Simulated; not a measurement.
**CH₆AlNO: a spread of methods and bases**

Aim: run CH₆AlNO under a spread of inputs, and see what each costs and gives.

Program: an electronic-structure code, Gaussian basis. Level of theory: the settings change from run to run. These are calculated values, not measurements.

## 1. The molecule

An earlier PBE0-D4 in a triple-zeta def2 set relaxation fixed the geometry.

SMILES `[CH3][Al]([NH2])[OH]`, 10 atoms, charge 0, spin multiplicity 1.

Atoms are counted from 1 here; the program's logs count them from 0.

Bond lengths: C1–Al2 1.940 Å, C1–H5 1.094 Å, C1–H6 1.094 Å, C1–H7 1.093 Å, Al2–N3 1.771 Å, Al2–O4 1.701 Å, N3–H8 1.007 Å, N3–H9 1.007 Å, O4–H10 0.954 Å. Angles: Al2–C1–H5 111.0°, Al2–C1–H6 110.9°, Al2–C1–H7 112.4°, H5–C1–H6 106.7°, H5–C1–H7 107.9°, H6–C1–H7 107.7°, C1–Al2–N3 121.8°, C1–Al2–O4 118.1°, N3–Al2–O4 120.1°, Al2–N3–H8 123.8°, Al2–N3–H9 126.3°, H8–N3–H9 109.9°, Al2–O4–H10 124.7°.

## 2. r2SCAN50/def2-mTZVPP

This run has charge +1, multiplicity 2, D4 dispersion.

in.yaml reads:

```yaml
crystal:
  periodic: [false, false, false]
  atoms:
    - {symbol: C, position_ang: [-1.256264, 1.059351, -0.079900]}
    - {symbol: Al, position_ang: [0.360053, -0.011776, -0.153932]}
    - {symbol: N, position_ang: [0.497477, -1.553413, 0.706759]}
    - {symbol: O, position_ang: [1.665826, 0.571508, -1.074407]}
    - {symbol: H, position_ang: [-1.627816, 1.276864, -1.085262]}
    - {symbol: H, position_ang: [-1.064748, 2.023639, 0.399944]}
    - {symbol: H, position_ang: [-2.058001, 0.565591, 0.474656]}
    - {symbol: H, position_ang: [-0.239849, -1.950770, 1.265797]}
    - {symbol: H, position_ang: [1.301333, -2.159042, 0.719485]}
    - {symbol: H, position_ang: [2.504890, 0.126749, -1.170141]}
basis:
  gaussian: {orbitals: def2-mTZVPP}
total_charge: 1
magnetization: {spin_polarized: true, initial_magnetization: 1}
hamiltonian: {xc: {name: r2SCAN50}, dispersion: d4}
output: {forces: true}
```

The run is started by

```sh
> dft run in.yaml --threads 2 --pin off --events-out ev --progress --plain --max-ram 32768MiB --backend cpu
```

The program printed:

```text
Functional definition: r2SCAN50
  name "r2SCAN50"
  cite "Bursch, Neugebauer, Ehlert & Grimme, J. Chem. Phys. 156, 134105 (2022) doi:10.1063/5.0086040"
  cite "Furness, Kaplan, Ning, Perdew & Sun, J. Phys. Chem. Lett. 11, 8208 (2020) doi:10.1021/acs.jpclett.0c02405"
  cite "Furness, Kaplan, Ning, Perdew & Sun, J. Phys. Chem. Lett. 11, 9248 (2020) doi:10.1021/acs.jpclett.0c03077"
  parent r2scan
  parameter a = 0.5
  parameter k0 = 0.174
  parameter k1 = 0.065
  parameter a1 = 4.9479
  exchange = (1 - a)*r2scan_x(k0 = k0, k1 = k1, a1 = a1) + a*exact_x
  correlation = r2scan_c
1094 factors; integrals over basis functions are off by at most 1.1e-3 eV
mean field evaluation 1: about -11246.9240 eV, gradient 5.9e1 eV
mean field evaluation 2: about -11231.8817 eV, gradient 7.9e1 eV
mean field evaluation 4: about -11259.3715 eV, gradient 4.5e0 eV
mean field evaluation 8: about -11259.5088 eV, gradient 2.2e-1 eV
mean field evaluation 16: about -11259.5101 eV, gradient 4.1e-4 eV
mean field -11259.51008838 eV, -413.7793637779 hartree, gradient 7.3e-5 eV, S^2 0.755597; 0 other end points of the search recorded, 0 dependent functions left out
the calculation of the forces begins
reference -11259.51009553 eV, -413.7793640408 hartree; 20, 19 occupied and 99, 100 virtual orbitals, 1094 factors
Total energy: -11259.55236109 eV, -413.7809172714 hartree
Atom 0 at    -1.256264     1.059351    -0.079900 Å, force    -0.018351    -0.571602     0.350747 eV/Å
Atom 1 at     0.360053    -0.011776    -0.153932 Å, force    -0.224847     4.843812    -2.792396 eV/Å
Atom 2 at     0.497477    -1.553413     0.706759 Å, force     0.371238    -2.544473     1.358829 eV/Å
Atom 3 at     1.665826     0.571508    -1.074407 Å, force    -0.344572    -1.437555     1.015025 eV/Å
Atom 4 at    -1.627816     1.276864    -1.085262 Å, force     0.187787    -0.135397     0.226566 eV/Å
Atom 5 at    -1.064748     2.023639     0.399944 Å, force     0.041105    -0.288554    -0.104482 eV/Å
Atom 6 at    -2.058001     0.565591     0.474656 Å, force     0.064726     0.264069    -0.160000 eV/Å
Atom 7 at    -0.239849    -1.950770     1.265797 Å, force    -0.315321    -0.206036     0.259755 eV/Å
Atom 8 at     1.301333    -2.159042     0.719485 Å, force     0.351570    -0.320703     0.038140 eV/Å
Atom 9 at     2.504890     0.126749    -1.170141 Å, force    -0.113334     0.396440    -0.192183 eV/Å
Dipole moment:     0.160286    -1.421947     0.780910 e Å
```

Run time: 7.5 s. Hardware: 2 threads, shared host.

Largest force 5.596 eV/Å, ⟨S²⟩ 0.756.

## 3. SPW92/aug-cc-pVDZ

Options: the search for lower states set to light.

in.yaml: that of step 2 with these lines changed.

```diff
@@ -14,6 +14,4 @@
 basis:
-  gaussian: {orbitals: def2-mTZVPP}
-total_charge: 1
-magnetization: {spin_polarized: true, initial_magnetization: 1}
-hamiltonian: {xc: {name: r2SCAN50}, dispersion: d4}
-output: {forces: true}
+  gaussian: {orbitals: aug-cc-pVDZ}
+hamiltonian: {xc: {name: SPW92}}
+scf: {lower_state_search: light}
```

The command is unchanged.

The program printed:

```text
Functional definition: SPW92
  name "SPW92"
  cite "Dirac, Proc. Camb. Phil. Soc. 26, 376 (1930) doi:10.1017/S0305004100016108"
  cite "Slater, Phys. Rev. 81, 385 (1951) doi:10.1103/PhysRev.81.385"
  cite "Perdew & Wang, Phys. Rev. B 45, 13244 (1992) doi:10.1103/PhysRevB.45.13244"
  exchange = slater_x
  correlation = pw_c
1351 factors; their error is unknown
mean field evaluation 1: about -11176.9702 eV, gradient 1.2e2 eV
mean field evaluation 2: about -11056.9619 eV, gradient 2.2e2 eV
mean field evaluation 4: about -11203.5863 eV, gradient 2.8e1 eV
mean field evaluation 8: about -11205.4593 eV, gradient 1.3e-1 eV
mean field evaluation 16: about -11205.4236 eV, gradient 1.9e-4 eV
mean field -11205.42364092 eV, -411.7917234949 hartree, gradient 1.5e-5 eV, S^2 0.000000; 0 other end points of the search recorded, 0 dependent functions left out
reference -11205.42371296 eV, -411.7917261422 hartree; 20, 20 occupied and 130, 130 virtual orbitals, 1351 factors
Total energy: -11205.42371296 eV, -411.7917261422 hartree
```

Wall time 1.7 s (2 threads, shared host).

## 4. PBEsol/aug-pcseg-2

Options: unrestricted orbitals, density fitting with cc-pVTZ-jkfit, D3(BJ) dispersion, high accuracy.

in.yaml: that of step 3 with these lines changed.

```diff
@@ -14,4 +14,6 @@
 basis:
-  gaussian: {orbitals: aug-cc-pVDZ}
-hamiltonian: {xc: {name: SPW92}}
-scf: {lower_state_search: light}
+  gaussian: {orbitals: aug-pcseg-2, fitting: {mean_field: cc-pVTZ-jkfit}}
+magnetization: {spin_polarized: true, initial_magnetization: 0}
+hamiltonian: {xc: {name: PBEsol}, dispersion: d3bj}
+accuracy: high
+output: {forces: true}
```

Same command.

The program printed:

```text
Functional definition: PBEsol
  name "PBEsol"
  cite "Perdew et al., Phys. Rev. Lett. 100, 136406 (2008) doi:10.1103/PhysRevLett.100.136406"
  cite "Perdew, Burke & Ernzerhof, Phys. Rev. Lett. 77, 3865 (1996) doi:10.1103/PhysRevLett.77.3865"
  parent pbesol
  exchange = pbesol_x
  correlation = pbesol_c
538 factors; integrals over basis functions are off by at most 7.8e-1 eV
mean field evaluation 1: about -11206.8829 eV, gradient 8.4e1 eV
mean field evaluation 2: about -11086.9425 eV, gradient 1.5e2 eV
mean field evaluation 4: about -11232.2245 eV, gradient 2.1e1 eV
mean field evaluation 8: about -11234.1192 eV, gradient 1.0e-1 eV
mean field evaluation 16: about -11234.1233 eV, gradient 1.1e-5 eV
mean field -11234.12328869 eV, -412.8464160972 hartree, gradient 2.4e-8 eV, S^2 0.000000; 0 other end points of the search recorded, 0 dependent functions left out
the calculation of the forces begins
reference -11234.12329585 eV, -412.8464163601 hartree; 20, 20 occupied and 306, 306 virtual orbitals, 538 factors
Total energy: -11234.18505610 eV, -412.8486860075 hartree
Atom 0 at    -1.256264     1.059351    -0.079900 Å, force     0.228145    -0.149791    -0.012369 eV/Å
Atom 1 at     0.360053    -0.011776    -0.153932 Å, force    -0.185644     0.059994     0.049487 eV/Å
Atom 2 at     0.497477    -1.553413     0.706759 Å, force    -0.020633     0.307044    -0.175439 eV/Å
Atom 3 at     1.665826     0.571508    -1.074407 Å, force    -0.323226     0.331260    -0.058669 eV/Å
Atom 4 at    -1.627816     1.276864    -1.085262 Å, force    -0.096361     0.055898    -0.268135 eV/Å
Atom 5 at    -1.064748     2.023639     0.399944 Å, force     0.055961     0.253377     0.125912 eV/Å
Atom 6 at    -2.058001     0.565591     0.474656 Å, force    -0.202784    -0.139713     0.146891 eV/Å
Atom 7 at    -0.239849    -1.950770     1.265797 Å, force    -0.344842    -0.183168     0.259895 eV/Å
Atom 8 at     1.301333    -2.159042     0.719485 Å, force     0.378389    -0.284209     0.004405 eV/Å
Atom 9 at     2.504890     0.126749    -1.170141 Å, force     0.510994    -0.250692    -0.071977 eV/Å
Dipole moment:     0.048579    -0.307304     0.164292 e Å
```

Run time: 19 s. Hardware: 2 threads, shared host; peak memory 0.7 GiB.

Largest force 0.574 eV/Å, dipole 1.69 D, ⟨S²⟩ 0.000.

## 5. r2SCAN/def2-TZVPD

This run has coordinates scaled by 0.96, finite nuclei, D4 dispersion.

in.yaml reads:

```yaml
crystal:
  periodic: [false, false, false]
  atoms:
    - {symbol: C, position_ang: [-1.206013, 1.016977, -0.076704]}
    - {symbol: Al, position_ang: [0.345651, -0.011305, -0.147775]}
    - {symbol: N, position_ang: [0.477578, -1.491276, 0.678489]}
    - {symbol: O, position_ang: [1.599193, 0.548647, -1.031430]}
    - {symbol: H, position_ang: [-1.562703, 1.225789, -1.041851]}
    - {symbol: H, position_ang: [-1.022158, 1.942693, 0.383946]}
    - {symbol: H, position_ang: [-1.975681, 0.542967, 0.455670]}
    - {symbol: H, position_ang: [-0.230255, -1.872739, 1.215165]}
    - {symbol: H, position_ang: [1.249279, -2.072680, 0.690706]}
    - {symbol: H, position_ang: [2.404694, 0.121679, -1.123336]}
basis:
  gaussian: {orbitals: def2-TZVPD, nuclear_model: gaussian}
hamiltonian: {xc: {name: r2SCAN}, dispersion: d4}
output: {forces: true}
```

Launched as before.

The program printed:

```text
Functional definition: r2SCAN
  name "r2SCAN"
  cite "Furness, Kaplan, Ning, Perdew & Sun, J. Phys. Chem. Lett. 11, 8208 (2020) doi:10.1021/acs.jpclett.0c02405"
  cite "Furness, Kaplan, Ning, Perdew & Sun, J. Phys. Chem. Lett. 11, 9248 (2020) doi:10.1021/acs.jpclett.0c03077"
  parent r2scan
  parameter k0 = 0.174
  parameter k1 = 0.065
  parameter a1 = 4.9479
  exchange = r2scan_x(k0 = k0, k1 = k1, a1 = a1)
  correlation = r2scan_c
1107 factors; their error is unknown
mean field evaluation 1: about -11248.0433 eV, gradient 1.1e2 eV
mean field evaluation 2: about -11208.7894 eV, gradient 1.7e2 eV
mean field evaluation 4: about -11269.9766 eV, gradient 1.4e1 eV
mean field evaluation 8: about -11270.3911 eV, gradient 2.6e-1 eV
mean field evaluation 16: about -11270.3692 eV, gradient 6.1e-5 eV
mean field -11270.36921566 eV, -414.1784293449 hartree, gradient 1.2e-5 eV, S^2 0.000000; 0 other end points of the search recorded, 0 dependent functions left out
the calculation of the forces begins
reference -11270.36923381 eV, -414.1784300120 hartree; 20, 20 occupied and 191, 191 virtual orbitals, 1107 factors
Total energy: -11270.40824169 eV, -414.1798635250 hartree
Atom 0 at    -1.206013     1.016977    -0.076704 Å, force     0.306975    -0.288937     0.023446 eV/Å
Atom 1 at     0.345651    -0.011305    -0.147775 Å, force    -0.851804     0.434106     0.113219 eV/Å
Atom 2 at     0.477578    -1.491276     0.678489 Å, force     0.029129     0.273348    -0.179551 eV/Å
Atom 3 at     1.599193     0.548647    -1.031430 Å, force    -0.353844     1.739491    -0.896786 eV/Å
Atom 4 at    -1.562703     1.225789    -1.041851 Å, force    -0.588268     0.354091    -1.508840 eV/Å
Atom 5 at    -1.022158     1.942693     0.383946 Å, force     0.257974     1.470353     0.715130 eV/Å
Atom 6 at    -1.975681     0.542967     0.455670 Å, force    -1.244188    -0.711882     0.833983 eV/Å
Atom 7 at    -0.230255    -1.872739     1.215165 Å, force    -1.566883    -0.901698     1.222006 eV/Å
Atom 8 at     1.249279    -2.072680     0.690706 Å, force     1.719503    -1.355127     0.061755 eV/Å
Atom 9 at     2.404694     0.121679    -1.123336 Å, force     2.291404    -1.013744    -0.384361 eV/Å
Dipole moment:     0.078939    -0.323667     0.160519 e Å
```

Wall time 6.5 s (2 threads, shared host).

Largest force 2.535 eV/Å, dipole 1.78 D.

## 6. r2SCAN50/def2-TZVPP

Options: coordinates scaled by 1.05, D3(BJ) with three-body dispersion, high accuracy, the search for lower states set to off.

in.yaml reads:

```yaml
crystal:
  periodic: [false, false, false]
  atoms:
    - {symbol: C, position_ang: [-1.319077, 1.112318, -0.083895]}
    - {symbol: Al, position_ang: [0.378056, -0.012365, -0.161628]}
    - {symbol: N, position_ang: [0.522351, -1.631084, 0.742097]}
    - {symbol: O, position_ang: [1.749118, 0.600083, -1.128127]}
    - {symbol: H, position_ang: [-1.709206, 1.340707, -1.139525]}
    - {symbol: H, position_ang: [-1.117986, 2.124821, 0.419941]}
    - {symbol: H, position_ang: [-2.160902, 0.593870, 0.498389]}
    - {symbol: H, position_ang: [-0.251841, -2.048309, 1.329087]}
    - {symbol: H, position_ang: [1.366399, -2.266994, 0.755460]}
    - {symbol: H, position_ang: [2.630134, 0.133087, -1.228648]}
basis:
  gaussian: {orbitals: def2-TZVPP}
hamiltonian: {xc: {name: r2SCAN50}, dispersion: d3bjatm}
accuracy: high
scf: {lower_state_search: off}
output: {forces: true}
```

Same command.

The program printed:

```text
Functional definition: r2SCAN50
  name "r2SCAN50"
  cite "Bursch, Neugebauer, Ehlert & Grimme, J. Chem. Phys. 156, 134105 (2022) doi:10.1063/5.0086040"
  cite "Furness, Kaplan, Ning, Perdew & Sun, J. Phys. Chem. Lett. 11, 8208 (2020) doi:10.1021/acs.jpclett.0c02405"
  cite "Furness, Kaplan, Ning, Perdew & Sun, J. Phys. Chem. Lett. 11, 9248 (2020) doi:10.1021/acs.jpclett.0c03077"
  parent r2scan
  parameter a = 0.5
  parameter k0 = 0.174
  parameter k1 = 0.065
  parameter a1 = 4.9479
  exchange = (1 - a)*r2scan_x(k0 = k0, k1 = k1, a1 = a1) + a*exact_x
  correlation = r2scan_c
these checks for a lower state are left out or cut short: stability, starts, cluster_reference, orbital_swaps, neighbouring_geometries, increment
3873 factors; integrals over basis functions are off by at most 3.8e-8 eV
mean field evaluation 1: about -11258.8186 eV, gradient 7.3e1 eV
mean field evaluation 2: about -11257.0340 eV, gradient 7.8e1 eV
mean field evaluation 4: about -11268.6524 eV, gradient 2.4e0 eV
mean field evaluation 8: about -11268.7281 eV, gradient 2.4e-1 eV
mean field evaluation 16: about -11268.7283 eV, gradient 1.9e-5 eV
mean field -11268.72825433 eV, -414.1181251283 hartree, gradient 1.7e-8 eV, S^2 0.000000; 0 other end points of the search recorded, 0 dependent functions left out
the calculation of the forces begins
reference -11268.72825497 eV, -414.1181251518 hartree; 20, 20 occupied and 199, 199 virtual orbitals, 3873 factors
Total energy: -11268.78240851 eV, -414.1201152576 hartree
Atom 0 at    -1.319077     1.112318    -0.083895 Å, force    -0.433624     0.357925    -0.015541 eV/Å
Atom 1 at     0.378056    -0.012365    -0.161628 Å, force     0.782958    -0.356261    -0.119190 eV/Å
Atom 2 at     0.522351    -1.631084     0.742097 Å, force    -0.007227    -0.460470     0.281310 eV/Å
Atom 3 at     1.749118     0.600083    -1.128127 Å, force     0.684190    -1.996269     0.910778 eV/Å
Atom 4 at    -1.709206     1.340707    -1.139525 Å, force     0.655744    -0.388783     1.756674 eV/Å
Atom 5 at    -1.117986     2.124821     0.419941 Å, force    -0.323557    -1.690947    -0.835679 eV/Å
Atom 6 at    -2.160902     0.593870     0.498389 Å, force     1.421566     0.854682    -0.973837 eV/Å
Atom 7 at    -0.251841    -2.048309     1.329087 Å, force     1.835174     0.964341    -1.376019 eV/Å
Atom 8 at     1.366399    -2.266994     0.755460 Å, force    -1.997360     1.489401    -0.023264 eV/Å
Atom 9 at     2.630134     0.133087    -1.228648 Å, force    -2.617864     1.226382     0.394768 eV/Å
Dipole moment:     0.040140    -0.326343     0.179027 e Å
Checks for a lower state left out: stability, starts, cluster_reference, orbital_swaps, neighbouring_geometries, increment
```

It took 28 s on 2 threads, shared host; peak memory 1.2 GiB.

Largest force 2.918 eV/Å, dipole 1.80 D.

## 7. BHLYP/STO-3G

Set apart from the defaults: a point charge of 1.00 e beside it, the search for lower states set to light.

in.yaml reads:

```yaml
crystal:
  periodic: [false, false, false]
  atoms:
    - {symbol: C, position_ang: [-1.256264, 1.059351, -0.079900]}
    - {symbol: Al, position_ang: [0.360053, -0.011776, -0.153932]}
    - {symbol: N, position_ang: [0.497477, -1.553413, 0.706759]}
    - {symbol: O, position_ang: [1.665826, 0.571508, -1.074407]}
    - {symbol: H, position_ang: [-1.627816, 1.276864, -1.085262]}
    - {symbol: H, position_ang: [-1.064748, 2.023639, 0.399944]}
    - {symbol: H, position_ang: [-2.058001, 0.565591, 0.474656]}
    - {symbol: H, position_ang: [-0.239849, -1.950770, 1.265797]}
    - {symbol: H, position_ang: [1.301333, -2.159042, 0.719485]}
    - {symbol: H, position_ang: [2.504890, 0.126749, -1.170141]}
basis:
  gaussian: {orbitals: STO-3G, point_charges: [{charge: 1.00, position_ang: [5.752, 0.506, -0.551]}]}
hamiltonian: {xc: {name: BHLYP}}
scf: {lower_state_search: light}
```

Same command.

The program printed:

```text
Functional definition: BHLYP
  name "BHLYP"
  cite "Becke, J. Chem. Phys. 98, 1372 (1993) doi:10.1063/1.464304"
  cite "Becke, Phys. Rev. A 38, 3098 (1988) doi:10.1103/PhysRevA.38.3098"
  cite "Lee, Yang & Parr, Phys. Rev. B 37, 785 (1988) doi:10.1103/PhysRevB.37.785"
  parameter a = 0.5
  exchange = (1 - a)*b88_x + a*exact_x
  correlation = lyp_c
383 factors; integrals over basis functions are off by at most 6.3e-5 eV
mean field evaluation 1: about -11124.8581 eV, gradient 3.0e1 eV
mean field evaluation 2: about -11126.5352 eV, gradient 1.9e1 eV
mean field evaluation 4: about -11127.6578 eV, gradient 3.8e-1 eV
mean field evaluation 8: about -11127.6679 eV, gradient 2.0e-3 eV
mean field -11127.66786276 eV, -408.9342513521 hartree, gradient 5.9e-6 eV, S^2 0.000000; 0 other end points of the search recorded, 0 dependent functions left out
reference -11127.66800098 eV, -408.9342564318 hartree; 20, 20 occupied and 10, 10 virtual orbitals, 383 factors
Total energy: -11127.66800098 eV, -408.9342564318 hartree
```

Wall time 0.9 s (2 threads, shared host).

## 8. BLYP/cc-pVTZ

Set apart from the defaults: coordinates scaled by 0.96, a point charge of 2.00 e beside it, D4 dispersion, the search for lower states set to light.

in.yaml reads:

```yaml
crystal:
  periodic: [false, false, false]
  atoms:
    - {symbol: C, position_ang: [-1.206013, 1.016977, -0.076704]}
    - {symbol: Al, position_ang: [0.345651, -0.011305, -0.147775]}
    - {symbol: N, position_ang: [0.477578, -1.491276, 0.678489]}
    - {symbol: O, position_ang: [1.599193, 0.548647, -1.031430]}
    - {symbol: H, position_ang: [-1.562703, 1.225789, -1.041851]}
    - {symbol: H, position_ang: [-1.022158, 1.942693, 0.383946]}
    - {symbol: H, position_ang: [-1.975681, 0.542967, 0.455670]}
    - {symbol: H, position_ang: [-0.230255, -1.872739, 1.215165]}
    - {symbol: H, position_ang: [1.249279, -2.072680, 0.690706]}
    - {symbol: H, position_ang: [2.404694, 0.121679, -1.123336]}
basis:
  gaussian: {orbitals: cc-pVTZ, point_charges: [{charge: 2.00, position_ang: [4.961, -0.906, 0.751]}]}
hamiltonian: {xc: {name: BLYP}, dispersion: d4}
scf: {lower_state_search: light}
```

Launched as before.

The program printed:

```text
Functional definition: BLYP
  name "BLYP"
  cite "Becke, Phys. Rev. A 38, 3098 (1988) doi:10.1103/PhysRevA.38.3098"
  cite "Lee, Yang & Parr, Phys. Rev. B 37, 785 (1988) doi:10.1103/PhysRevB.37.785"
  parameter beta = 0.0042
  parameter a = 0.04918
  parameter b = 0.132
  parameter c = 0.2533
  parameter d = 0.349
  exchange = b88_x(beta = beta)
  correlation = lyp_c(a = a, b = b, c = c, d = d)
1139 factors; their error is unknown
mean field evaluation 1: about -11243.5669 eV, gradient 1.2e2 eV
mean field evaluation 2: about -11148.7310 eV, gradient 2.1e2 eV
mean field evaluation 4: about -11270.1754 eV, gradient 2.7e1 eV
mean field evaluation 8: about -11271.7687 eV, gradient 1.4e-1 eV
mean field evaluation 16: about -11271.7510 eV, gradient 1.2e-4 eV
mean field -11271.75099231 eV, -414.2292087001 hartree, gradient 3.2e-5 eV, S^2 0.000000; 0 other end points of the search recorded, 0 dependent functions left out
reference -11271.75134697 eV, -414.2292217338 hartree; 20, 20 occupied and 188, 188 virtual orbitals, 1139 factors
Total energy: -11272.09672123 eV, -414.2419140036 hartree
```

Run time: 3.2 s. Hardware: 2 threads, shared host.

(Part 1 of 2 ends here.)
